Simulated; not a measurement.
# Ag: other elements on the same sites, part 2 of 3

The structure type of Ag is kept and its elements are changed: Ag → Li; Ag → Cu. Wanted are volume, gap and formation energy of each.

DFT PBEsol, scalar-relativistic, plane waves, PAW. The steps go on from the part before.

## Step 8: Rough relaxation on the coarse mesh (Cu)

input.yaml reads:

```yaml
crystal:
  lattice:
    - [0.0, 1.9022213592, 1.9022213592]
    - [1.9022213592, 0.0, 1.9022213592]
    - [1.9022213592, 1.9022213592, 0.0]
  atoms:
    - { symbol: Cu, position: [0.0, 0.0, 0.0] }
basis:
  ecutwfc: 420
kpoints:
  mp_grid: { grid: [8, 8, 8] }
hamiltonian:
  xc: pbesol
scf:
  occupations: { method: gaussian, width: 0.1 }
output:
  forces: true
  stress: true
  eigenvalues: true
relax:
  adjacent_minimum: "off"
  f_tol: 0.05
  max_steps: 60
  cell: { stress_tol: 0.5 }
```

Command:

```bash
> dft run input.yaml --threads 1 --pin off --max-ram 2560MiB --backend cpu --events-out ev --progress --plain --runs-dir out
```

The program printed:

```text
Warning: RAYON_NUM_THREADS=1 ignored (pool sized by the plan → 1); use --threads N
Engine: dft, x86_64-unknown-linux-gnu
Pseudopotentials: kind: paw
Pseudopotential: Cu, paw, valence charge 19, recommended cutoff 420 eV (normal), Cu.paw
Functional definition: PBEsol
  exchange = pbesol_x
  correlation = pbesol_c
Crystal: 1 atoms, lattice volume = 13.766 Å³
Basis set: ecut = 420 eV, 283 PW (Γ), exchange–correlation on 36×36×36 points (8 copies of the dense FFT grid, shifted against one another)
Bands: 14, of which v1, the nominal top of the filled ones, is band 10 counted from 1 (9 counted from 0)
Symmetry: 48 space group operations
Space group: Fm-3m (ITA 225), of the structure as read, at distance tolerance 2.4e-5 Å
k-points: 29 of 512
Non-local potential: Cu, projectors of the file, l = 0: 3, l = 1: 2, l = 2: 3, l = 3: 1
PAW form: soft (Blöchl's): semilocal exchange-correlation on the pseudo side does not see the compensation charge
PAW frozen core: Cu, regenerated for the run's functional, and the local potential with it (the file was generated under x = pbe(κ = 0.804, μ = 0.2195149727645171), c = pbe(β = 0.06672455060314922))
PAW one-centre angular grid: Cu, 590 points (default); XC on 64 Gauss nodes
Initial density: superposition of atomic densities (neutral atoms: chi_scale 0, normalization atom), corrected by the library's trained network
Initial wavefunctions: pseudopotential atomic-orbital guess
Functional: x = pbesol(κ = 0.804, μ = 0.12345679012345678), c = pbesol(β = 0.046)
SCF iter   1: F=—  HF=-6588.568964 eV  |F-HF|=—  |Δ(HF+E_count)|=         —  Δρ=2.05e-2  dr2=3.15e-2  ethr=1.77e-3  ⟨swp⟩=5.2  Hψ=1999  notcnv=0
preconditioner: auto → none  [insulator: Δε(μ)=0.323 eV  Ē_g=15.211 eV  σ=0.100 eV  W_gap=0.85  n_scr=8 (ndim 8)  ℏωp=33.2 eV  f_vac=0.000  D(μ)=0.61/eV (n_scr^D=0)  ε∞_Penn≈5.8]
SCF iter   2: F=—  HF=-6588.562224 eV  |F-HF|=—  |Δ(HF+E_count)|=   6.74e-3  Δρ=6.93e-4  dr2=1.96e-5  ethr=1.66e-4  ⟨swp⟩=2.5  Hψ=809  notcnv=0  defer=9
SCF iter   3: F=—  HF=-6588.562272 eV  |F-HF|=—  |Δ(HF+E_count)|=   4.88e-5  Δρ=9.09e-4  dr2=5.84e-5  ethr=1.03e-7  ⟨swp⟩=2.1  Hψ=688  notcnv=0  defer=9
SCF iter   4: F=—  HF=-6588.562293 eV  |F-HF|=—  |Δ(HF+E_count)|=   2.07e-5  Δρ=1.93e-4  dr2=2.59e-6  ethr=1.03e-7  ⟨swp⟩=1.0  Hψ=396  notcnv=0  defer=9
iter 5 did not close the SCF: its close was put off for the readings that it lacked (scf_convergence_deferred on its scf_iter line)
SCF iter   5: F=-6588.562294 eV  HF=-6588.562294 eV  |F-HF|=9.99e-9  |Δ(HF+E_count)|=   1.32e-6  Δρ=2.19e-5  dr2=3.41e-8  ethr=1.37e-8  ⟨swp⟩=1.0  Hψ=396  notcnv=0  defer=9
SCF iter   6: F=-6588.562294 eV  HF=-6588.562294 eV  |F-HF|=3.73e-11  |Δ(HF+E_count)|=   1.31e-8  Δρ=1.30e-6  dr2=1.21e-10  ethr=1.79e-10  ⟨swp⟩=3.7  Hψ=1400  notcnv=0
SCF 1 converged in 6 iterations: F = -6588.562294 eV  dr2 = 1.21e-10
relax step   1: F+E_penalty+E_count = -6588.56229437 eV  Δ(F+E_penalty+E_count) = +0.000e0 eV  max|allowed force component| = 0.000e0 eV/Å  Δτ_max = 0.0000 Å  P = -19.615 GPa  Ω = 13.766 Å³  (6 SCF iters, dr2 threshold 1.00e-7 eV, accepted)
Crystal: 1 atoms, lattice volume = 12.063 Å³
Basis set: ecut = 420 eV, 259 PW (Γ), exchange–correlation on 36×36×36 points (8 copies of the dense FFT grid, shifted against one another)
Initial density: handed on by an earlier stage of this run
Initial wavefunctions: those handed on with the density
iter 1 solved again at ethr=1.04e-3 eV; its pass at ethr=3.10e-3 eV (dr2=1.97e-1 eV) is discarded
SCF iter   1: F=—  HF=-6588.762527 eV  |F-HF|=—  |Δ(HF+E_count)|=         —  Δρ=5.10e-2  dr2=1.98e-1  ethr=1.04e-3  ⟨swp⟩=1.0  Hψ=2766  notcnv=0
preconditioner: auto → none  [insulator: Δε(μ)=0.157 eV  Ē_g=16.500 eV  σ=0.100 eV  W_gap=0.72  n_scr=0 (ndim 8)  ℏωp=35.5 eV  f_vac=0.000  D(μ)=0.95/eV (n_scr^D=14)  ε∞_Penn≈5.6]
SCF iter   2: F=—  HF=-6588.723254 eV  |F-HF|=—  |Δ(HF+E_count)|=   3.93e-2  Δρ=4.84e-3  dr2=2.43e-3  ethr=1.04e-3  ⟨swp⟩=2.8  Hψ=652  notcnv=0
SCF iter   3: F=—  HF=-6588.721842 eV  |F-HF|=—  |Δ(HF+E_count)|=   1.41e-3  Δρ=2.61e-3  dr2=6.54e-4  ethr=1.28e-5  ⟨swp⟩=2.1  Hψ=676  notcnv=0
SCF iter   4: F=—  HF=-6588.721684 eV  |F-HF|=—  |Δ(HF+E_count)|=   1.58e-4  Δρ=2.40e-4  dr2=1.82e-6  ethr=3.44e-6  ⟨swp⟩=2.2  Hψ=556  notcnv=0
SCF iter   5: F=—  HF=-6588.721677 eV  |F-HF|=—  |Δ(HF+E_count)|=   7.02e-6  Δρ=4.12e-5  dr2=9.06e-8  ethr=9.60e-9  ⟨swp⟩=2.1  Hψ=665  notcnv=0
SCF iter   6: F=-6588.721677 eV  HF=-6588.721677 eV  |F-HF|=3.88e-9  |Δ(HF+E_count)|=   7.22e-8  Δρ=4.90e-6  dr2=1.43e-9  ethr=4.77e-10  ⟨swp⟩=5.0  Hψ=1877  notcnv=0
SCF 2 converged in 6 iterations: F = -6588.721677 eV  dr2 = 1.43e-9
relax step   2: F+E_penalty+E_count = -6588.72167726 eV  Δ(F+E_penalty+E_count) = -1.594e-1 eV  max|allowed force component| = 0.000e0 eV/Å  Δτ_max = 0.0000 Å  P = -8.426 GPa  Ω = 12.063 Å³  energy of the carried Pulay correction = +9.143e-4 eV  (6 SCF iters, dr2 threshold 1.00e-7 eV, accepted)
Crystal: 1 atoms, lattice volume = 11.037 Å³
Basis set: ecut = 420 eV, 181 PW (Γ), exchange–correlation on 36×36×36 points (8 copies of the dense FFT grid, shifted against one another)
iter 1 solved again at ethr=4.49e-4 eV; its pass at ethr=3.10e-3 eV (dr2=8.53e-2 eV) is discarded
SCF iter   1: F=—  HF=-6588.754388 eV  |F-HF|=—  |Δ(HF+E_count)|=         —  Δρ=3.51e-2  dr2=8.57e-2  ethr=4.49e-4  ⟨swp⟩=1.0  Hψ=2758  notcnv=0
preconditioner: auto → none  [insulator: Δε(μ)=0.119 eV  Ē_g=17.664 eV  σ=0.100 eV  W_gap=0.60  n_scr=0 (ndim 8)  ℏωp=37.1 eV  f_vac=0.000  D(μ)=1.16/eV (n_scr^D=14)  ε∞_Penn≈5.4]
SCF iter   2: F=—  HF=-6588.736734 eV  |F-HF|=—  |Δ(HF+E_count)|=   1.77e-2  Δρ=2.81e-3  dr2=6.54e-4  ethr=4.49e-4  ⟨swp⟩=2.8  Hψ=672  notcnv=0
SCF iter   3: F=—  HF=-6588.736067 eV  |F-HF|=—  |Δ(HF+E_count)|=   6.66e-4  Δρ=1.77e-3  dr2=2.75e-4  ethr=3.44e-6  ⟨swp⟩=2.3  Hψ=728  notcnv=0
SCF iter   4: F=—  HF=-6588.735998 eV  |F-HF|=—  |Δ(HF+E_count)|=   6.91e-5  Δρ=2.19e-4  dr2=1.25e-6  ethr=1.45e-6  ⟨swp⟩=2.3  Hψ=572  notcnv=0
SCF iter   5: F=—  HF=-6588.735989 eV  |F-HF|=—  |Δ(HF+E_count)|=   9.65e-6  Δρ=1.74e-5  dr2=2.01e-8  ethr=6.57e-9  ⟨swp⟩=2.0  Hψ=684  notcnv=0
SCF iter   6: F=-6588.735989 eV  HF=-6588.735989 eV  |F-HF|=1.82e-11  |Δ(HF+E_count)|=   4.46e-9  Δρ=7.39e-7  dr2=2.85e-11  ethr=1.06e-10  ⟨swp⟩=2.2  Hψ=1335  notcnv=0
SCF 3 converged in 6 iterations: F = -6588.735989 eV  dr2 = 2.85e-11
relax step   3: F+E_penalty+E_count = -6588.73598860 eV  Δ(F+E_penalty+E_count) = -1.431e-2 eV  max|allowed force component| = 0.000e0 eV/Å  Δτ_max = 0.0000 Å  P = +5.377 GPa  Ω = 11.037 Å³  energy of the carried Pulay correction = +1.526e-3 eV  (6 SCF iters, dr2 threshold 1.00e-7 eV, accepted)
Crystal: 1 atoms, lattice volume = 11.371 Å³
Basis set: ecut = 420 eV, 229 PW (Γ), exchange–correlation on 36×36×36 points (8 copies of the dense FFT grid, shifted against one another)
iter 1 solved again at ethr=5.44e-5 eV; its pass at ethr=3.10e-3 eV (dr2=1.03e-2 eV) is discarded
SCF iter   1: F=—  HF=-6588.743549 eV  |F-HF|=—  |Δ(HF+E_count)|=         —  Δρ=1.19e-2  dr2=1.04e-2  ethr=5.44e-5  ⟨swp⟩=1.0  Hψ=2699  notcnv=0
preconditioner: auto → none  [insulator: Δε(μ)=0.237 eV  Ē_g=17.557 eV  σ=0.100 eV  W_gap=0.84  n_scr=0 (ndim 8)  ℏωp=36.5 eV  f_vac=0.000  D(μ)=0.66/eV (n_scr^D=8)  ε∞_Penn≈5.3]
SCF iter   2: F=—  HF=-6588.741380 eV  |F-HF|=—  |Δ(HF+E_count)|=   2.17e-3  Δρ=9.68e-4  dr2=5.08e-5  ethr=5.44e-5  ⟨swp⟩=2.7  Hψ=590  notcnv=0
SCF iter   3: F=—  HF=-6588.741287 eV  |F-HF|=—  |Δ(HF+E_count)|=   9.34e-5  Δρ=6.35e-4  dr2=3.80e-5  ethr=2.67e-7  ⟨swp⟩=2.0  Hψ=673  notcnv=0
SCF iter   4: F=—  HF=-6588.741277 eV  |F-HF|=—  |Δ(HF+E_count)|=   9.56e-6  Δρ=9.56e-5  dr2=2.20e-7  ethr=2.00e-7  ⟨swp⟩=2.3  Hψ=555  notcnv=0
iter 5 did not close the SCF: its close was put off for the readings that it lacked (scf_convergence_deferred on its scf_iter line)
SCF iter   5: F=-6588.741278 eV  HF=-6588.741278 eV  |F-HF|=5.51e-9  |Δ(HF+E_count)|=   9.04e-7  Δρ=7.83e-6  dr2=4.90e-9  ethr=1.16e-9  ⟨swp⟩=2.0  Hψ=684  notcnv=0
SCF iter   6: F=-6588.741278 eV  HF=-6588.741278 eV  |F-HF|=2.73e-12  |Δ(HF+E_count)|=   1.37e-9  Δρ=3.82e-7  dr2=9.38e-12  ethr=2.58e-11  ⟨swp⟩=2.1  Hψ=1250  notcnv=0
SCF 4 converged in 6 iterations: F = -6588.741278 eV  dr2 = 9.38e-12
relax step   4: F+E_penalty+E_count = -6588.74127811 eV  Δ(F+E_penalty+E_count) = -5.290e-3 eV  max|allowed force component| = 0.000e0 eV/Å  Δτ_max = 0.0000 Å  P = +0.044 GPa  Ω = 11.371 Å³  energy of the carried Pulay correction = +1.321e-3 eV  (6 SCF iters, dr2 threshold 1.00e-7 eV, accepted)
Initial wavefunctions: pseudopotential atomic-orbital guess (no wavefunctions were taken with the density)
iter 1 solved again at ethr=2.00e-8 eV; its pass at ethr=3.10e-3 eV (dr2=3.81e-6 eV) is discarded
SCF iter   1: F=—  HF=-6588.739384 eV  |F-HF|=—  |Δ(HF+E_count)|=         —  Δρ=4.51e-4  dr2=4.45e-6  ethr=2.00e-8  ⟨swp⟩=3.0  Hψ=3170  notcnv=0
preconditioner: auto → none  [insulator: Δε(μ)=0.211 eV  Ē_g=17.489 eV  σ=0.100 eV  W_gap=0.82  n_scr=0 (ndim 8)  ℏωp=36.5 eV  f_vac=0.000  D(μ)=0.71/eV (n_scr^D=8)  ε∞_Penn≈5.4]
SCF iter   2: F=—  HF=-6588.739390 eV  |F-HF|=—  |Δ(HF+E_count)|=   6.21e-6  Δρ=3.35e-4  dr2=5.61e-6  ethr=2.00e-8  ⟨swp⟩=2.0  Hψ=675  notcnv=0
SCF iter   3: F=—  HF=-6588.739392 eV  |F-HF|=—  |Δ(HF+E_count)|=   2.49e-6  Δρ=1.44e-4  dr2=1.17e-6  ethr=2.00e-8  ⟨swp⟩=2.3  Hψ=537  notcnv=0
SCF iter   4: F=—  HF=-6588.739389 eV  |F-HF|=—  |Δ(HF+E_count)|=   3.08e-6  Δρ=1.43e-5  dr2=5.78e-9  ethr=6.13e-9  ⟨swp⟩=2.0  Hψ=547  notcnv=0
iter 5 did not close the SCF: its close was put off for the readings that it lacked (scf_convergence_deferred on its scf_iter line)
SCF iter   5: F=-6588.739389 eV  HF=-6588.739389 eV  |F-HF|=9.09e-13  |Δ(HF+E_count)|=   4.87e-9  Δρ=4.09e-7  dr2=7.61e-12  ethr=3.04e-11  ⟨swp⟩=2.7  Hψ=721  notcnv=0
SCF iter   6: F=-6588.739389 eV  HF=-6588.739389 eV  |F-HF|=9.09e-13  |Δ(HF+E_count)|=  2.73e-12  Δρ=3.54e-8  dr2=3.36e-14  ethr=1.00e-12  ⟨swp⟩=2.0  Hψ=1148  notcnv=0
SCF 5 converged in 6 iterations: F = -6588.739389 eV  dr2 = 3.36e-14
relax step   5: F+E_penalty+E_count = -6588.73938931 eV  Δ(F+E_penalty+E_count) = +1.889e-3 eV  max|allowed force component| = 0.000e0 eV/Å  Δτ_max = 0.0000 Å  P = +0.094 GPa  Ω = 11.371 Å³  stress off target by 9.35e-2 GPa  SCF on the basis re-selected at this cell (its energy is not comparable with the rows above)  (6 SCF iters)
basis re-selected at this cell: Δ(F+E_penalty+E_count) = +1.889e-3 eV, ΔP = +0.049 GPa vs the last step (what re-selecting the basis moved, of the pressure what is left beyond the Pulay correction that the steps carried, after the strain that the cell walked since its last selection, with what the two solves' SCF thresholds leave and, on support functions, any second-order correction that the steps lacked; it is no measure of the basis error at this ecutwfc). This SCF's stress stands 9.35e-2 GPa from its target on what of the cell is left free (relax.cell.stress_tol is 5.00e-1 GPa) and its largest allowed force component is 0.00e0 eV/Å (relax.f_tol is 5.00e-2 eV/Å): within both
SCF converged after 6 iterations
Free energy (F): -6588.739389 eV
Harris-Foulkes:  -6588.739389 eV  (|F-HF|=9.09e-13)
Internal energy: -6588.735814 eV  (E = F + TS)
E sigma→0 (E₀):  -6588.737602 eV
Entropy (-TS):   -0.003575 eV (-3.575 meV/atom)
Fermi energy:    17.369207 eV
--- Per-component energies (eV) ---
  E_band       = -347.172497
  E_kinetic    = 300.616511
  E_local      = -3979.729187  (includes V_loc(G=0)·N_el)
  E_nonlocal   = 391.204258
  E_hartree    = 1752.590900
  E_xc         = -89.351113
  E_vxc        = -115.822484  (∫ρ·V_xc dr)
  E_paw        = -1625.909232  (= ΣΔE_a)
  E_vpaw       = -448.623628  (= ΣTr[D̂ρ^β])
  E_aug_tail   = 0.000228  (compensation charges beyond the density's cutoff)
  E_ewald      = -3338.364381
  E_core_change = 0.206202  (= ΣΔE_core)
  E_smearing   = -0.003575  (= −TS)
  E_closure    = 0.000000  (closes the sum)
  Σ components = -6588.739389   (vs F -6588.739389, Δ=0.00e0)
--- Forces (eV/Å), atoms counted from 1 ---
  atom   1  Cu    -0.00000000     0.00000000     0.00000000
  max |Σ_I F_I| component: 7.40e-32 eV/Å
--- Stress (GPa, compression-positive) ---
        0.093523       0.000000       0.000000
        0.000000       0.093523      -0.000000
        0.000000      -0.000000       0.093523
  P = ⅓ Tr σ = 0.0935 GPa (0.935 kbar)
--- Band table (eV; the first three rows and the last of 29) ---
  k-point 0: bands = ["-94.9184", "-52.3717", "-52.3717", "-52.3717", "7.6730", "14.3028", "14.3028", "14.3028", "15.1983", "15.1983", "40.3053", "43.0866", "43.0866", "43.0866"]
  k-point 1: bands = ["-94.9160", "-52.3902", "-52.3744", "-52.3744", "8.2523", "14.1827", "14.4035", "14.4035", "15.1664", "15.1664", "36.5597", "40.9797", "41.8711", "41.8711"]
  k-point 2: bands = ["-94.9101", "-52.4350", "-52.3811", "-52.3811", "9.8534", "14.0175", "14.4721", "14.4721", "15.2848", "15.2848", "30.1229", "40.2054", "40.6469", "40.6469"]
  k-point 28: bands = ["-94.8963", "-52.4558", "-52.4558", "-52.4206", "13.0907", "13.7414", "13.7414", "15.1482", "15.9612", "23.7132", "23.7132", "25.8929", "26.4798", "46.1031"]
--- Relaxed structure (4 steps of the walk, 4 accepted, 1 SCFs on fresh bases) ---
  F+E_penalty+E_count = -6588.73938931 eV   max|allowed force component| = 0.000e0 eV/Å   (the final SCF, on the basis selected at the relaxed cell)
  cell:  # Å, volume = 11.3712 Å³
    - [-6.496601085604498e-34, 1.7848081805783842, 1.7848081805783842]
    - [1.7848081805783842, 1.7436626202000053e-40, 1.7848081805783842]
    - [1.7848081805783842, 1.7848081805783842, -2.2929174148030154e-34]
  atoms:
    - { symbol: Cu, position: [0.0, 0.0, 0.0] }
```

Wall time 3.1 s (1 thread of Intel Xeon 6975P-C (Granite Rapids), shared host); peak memory 0.29 GiB.

Step by step:

| step | E - E(step 1) (eV/cell) | largest force component (eV/Å) | pressure (GPa) | volume (Å³) |
| --- | --- | --- | --- | --- |
| 1 | 0.0000 | 0.0000 | -19.62 | 13.77 |
| 2 | -0.1594 | 0.0000 | -8.43 | 12.06 |
| 3 | -0.1737 | 0.0000 | 5.38 | 11.04 |
| 4 | -0.1790 | 0.0000 | 0.04 | 11.37 |
| 5 | -0.1771 | 0.0000 | 0.09 | 11.37 |

Step 1 is the start. Step 5 repeats the geometry before it on a plane-wave basis chosen anew for that cell, so its energy need not be comparable with the rows above.

Lengths and angles in the start's conventional setting:

|  | before | after | change |
| --- | --- | --- | --- |
| a (Å) | 3.804 | 3.570 | -6.2 % |
| b (Å) | 3.804 | 3.570 | -6.2 % |
| c (Å) | 3.804 | 3.570 | -6.2 % |
| volume (Å³/atom) | 13.77 | 11.37 | -17.4 % |
| shortest distance (Å) | 2.690 | 2.524 | -6.2 % |
| space group (0.01 Å) | Fm-3m | Fm-3m | same |

The run keeps the 48 symmetry operations of the start, so it could not have lowered the symmetry.

[end of part 2 of 3]
